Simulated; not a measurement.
# V2Ga5 (P4/mbm): from the first guess to the electronic structure, part 3 of 4

Aim: bring V2Ga5 (P4/mbm) to zero pressure, then compute its bands, density of states and charges.

DFT r²SCAN, scalar-relativistic, plane waves, PAW (the target; the first runs use scalar-relativistic PBE). Earlier steps stand in the parts before.

## 4. Volume 15.124 Å³/atom, shape and atoms relaxed

File input.yaml:

```yaml
crystal:
  lattice:
    - [8.9271388749, 0.0, 0.0]
    - [0.0, 8.9271388749, 0.0]
    - [0.0, 0.0, 2.6568815214]
  atoms:
    - { symbol: V, position: [0.3208456977, 0.8208456977, 0.5] }
    - { symbol: V, position: [0.1791543023, 0.3208456977, 0.5] }
    - { symbol: V, position: [0.6791543023, 0.1791543023, 0.5] }
    - { symbol: V, position: [0.8208456977, 0.6791543023, 0.5] }
    - { symbol: Ga, position: [0.292581625, 0.5620666745, 0.0] }
    - { symbol: Ga, position: [0.4379333255, 0.292581625, 0.0] }
    - { symbol: Ga, position: [0.707418375, 0.4379333255, 0.0] }
    - { symbol: Ga, position: [0.5620666745, 0.707418375, 0.0] }
    - { symbol: Ga, position: [0.792581625, 0.9379333255, 0.0] }
    - { symbol: Ga, position: [0.9379333255, 0.207418375, 0.0] }
    - { symbol: Ga, position: [0.207418375, 0.0620666745, 0.0] }
    - { symbol: Ga, position: [0.0620666745, 0.792581625, 0.0] }
    - { symbol: Ga, position: [0.5, 0.0, 0.0] }
    - { symbol: Ga, position: [0.0, 0.5, 0.0] }
basis:
  ecutwfc: 500
  ecutrho_ratio: 4
kpoints:
  mp_grid: { grid: [4, 4, 12] }
hamiltonian:
  xc: r2scan
scf:
  occupations: { method: gaussian, width: 0.05 }
output:
  forces: true
  stress: true
  eigenvalues: true
relax:
  f_tol: 0.01
  max_steps: 40
  cell: { stress_tol: 0.1, fix: [volume] }
```

Command:

```bash
$ dft run input.yaml --threads 4 --pin off --max-ram 10240MiB --backend cpu --events-out ev --progress --plain --runs-dir out
```

Standard output, shortened:

```text
Warning: RAYON_NUM_THREADS=4 ignored (pool sized by the plan → 4); use --threads N
[...]
Pseudopotentials: kind: paw
Pseudopotential: V, paw, valence charge 13, recommended cutoff 500 eV (meta_gga), V.paw
Pseudopotential: Ga, paw, valence charge 13, recommended cutoff 500 eV (meta_gga), Ga.paw
Functional definition: r2SCAN
[...]
Crystal: 14 atoms, lattice volume = 211.737 Å³
[...]
    - { symbol: Ga, position: [0.5616449758224432, 0.7070906368403416, 0.0] }
    - { symbol: Ga, position: [0.7929093631596585, 0.9383550241775569, 0.0] }
    - { symbol: Ga, position: [0.9383550241775569, 0.20709063684034132, 0.0] }
    - { symbol: Ga, position: [0.20709063684034132, 0.06164497582244311, 0.0] }
    - { symbol: Ga, position: [0.06164497582244311, 0.7929093631596585, 0.0] }
    - { symbol: Ga, position: [0.5, -6.940007400412311e-21, 0.0] }
    - { symbol: Ga, position: [-3.4700037002061524e-21, 0.5, 0.0] }
```

Wall time 2 min (4 threads of Arm Neoverse V2, shared host); peak memory 2 GiB.

Step by step:

```csv
step,energy from step 1 (meV/atom),largest force component (eV/Å),pressure (GPa),volume (Å³/atom)
1,0.0,0.025,-0.61,15.124
2,-0.1,0.007,-0.68,15.124
3,-0.1,0.007,-0.68,15.124
```

Step 1 is the start. Step 3 repeats the geometry before it on a plane-wave basis chosen anew for the final cell, which leaves the energy as it was.

This gives: volume 15.124 Å³/atom, pressure -0.68 GPa, no gap.

## 5. Volume 15.043 Å³/atom, shape and atoms relaxed

File input.yaml:

```yaml
crystal:
  lattice:
    - [8.907099119, 0.0, 0.0]
    - [0.0, 8.907099119, 0.0]
    - [0.0, 0.0, 2.6544931016]
  atoms:
    - { symbol: V, position: [0.3204917438, 0.8204917438, 0.5] }
    - { symbol: V, position: [0.1795082562, 0.3204917438, 0.5] }
    - { symbol: V, position: [0.6795082562, 0.1795082562, 0.5] }
    - { symbol: V, position: [0.8204917438, 0.6795082562, 0.5] }
    - { symbol: Ga, position: [0.2929093632, 0.5616449758, 0.0] }
    - { symbol: Ga, position: [0.4383550242, 0.2929093632, 0.0] }
    - { symbol: Ga, position: [0.7070906368, 0.4383550242, 0.0] }
    - { symbol: Ga, position: [0.5616449758, 0.7070906368, 0.0] }
    - { symbol: Ga, position: [0.7929093632, 0.9383550242, 0.0] }
    - { symbol: Ga, position: [0.9383550242, 0.2070906368, 0.0] }
    - { symbol: Ga, position: [0.2070906368, 0.0616449758, 0.0] }
    - { symbol: Ga, position: [0.0616449758, 0.7929093632, 0.0] }
    - { symbol: Ga, position: [0.5, 0.0, 0.0] }
    - { symbol: Ga, position: [0.0, 0.5, 0.0] }
basis:
  ecutwfc: 500
  ecutrho_ratio: 4
kpoints:
  mp_grid: { grid: [4, 4, 12] }
hamiltonian:
  xc: r2scan
scf:
  occupations: { method: gaussian, width: 0.05 }
output:
  forces: true
  stress: true
  eigenvalues: true
relax:
  f_tol: 0.01
  max_steps: 40
  cell: { stress_tol: 0.1, fix: [volume] }
```

Command:

```bash
$ dft run input.yaml --threads 4 --pin off --max-ram 10240MiB --backend cpu --events-out ev --progress --plain --runs-dir out
```

Standard output, shortened:

```text
Warning: RAYON_NUM_THREADS=4 ignored (pool sized by the plan → 4); use --threads N
[...]
[... 4 set-up lines as earlier in the session ...]
[...]
Crystal: 14 atoms, lattice volume = 210.598 Å³
[...]
    - { symbol: Ga, position: [0.5615754366995338, 0.7069101494467757, 0.0] }
    - { symbol: Ga, position: [0.7930898505532243, 0.9384245633004661, 0.0] }
    - { symbol: Ga, position: [0.9384245633004661, 0.20691014944677563, 0.0] }
    - { symbol: Ga, position: [0.20691014944677563, 0.061575436699533886, 0.0] }
    - { symbol: Ga, position: [0.061575436699533886, 0.7930898505532243, 0.0] }
    - { symbol: Ga, position: [0.5, -5.405603773620799e-36, 0.0] }
    - { symbol: Ga, position: [8.694526835925402e-21, 0.5, 0.0] }
```

Wall time 2 min (4 threads of Arm Neoverse V2, shared host); peak memory 2 GiB.

Relaxation path:

```csv
step,energy from step 1 (meV/atom),largest force component (eV/Å),pressure (GPa),volume (Å³/atom)
1,0.0,0.013,0.02,15.043
2,0.0,0.004,-0.01,15.043
3,0.0,0.004,-0.01,15.043
```

Step 1 is the start. Step 3 repeats the geometry before it on a plane-wave basis chosen anew for the final cell, which leaves the energy as it was.

In short: volume 15.043 Å³/atom, pressure -0.01 GPa, metallic.

## 6. The way to zero pressure

```csv
step,level,mesh,relaxed,volume (Å³/atom),pressure (GPa)
2,PBE,2×2×8,all,15.463,0.06
3,r²SCAN,4×4×12,"shape, atoms",15.463,-3.29
4,r²SCAN,4×4×12,"shape, atoms",15.124,-0.68
5,r²SCAN,4×4×12,"shape, atoms",15.043,-0.01
```

The cell before and after:

| cell as typed | before | after | change |
| --- | --- | --- | --- |
| a (Å) | 8.968 | 8.905 | -0.7 % |
| b (Å) | 8.968 | 8.905 | -0.7 % |
| c (Å) | 2.693 | 2.656 | -1.4 % |
| volume (Å³/atom) | 15.470 | 15.043 | -2.8 % |
| shortest distance (Å) | 2.654 | 2.622 | -1.2 % |
| space group | P4/mbm | P4/mbm | same |

[end of part 3 of 4]
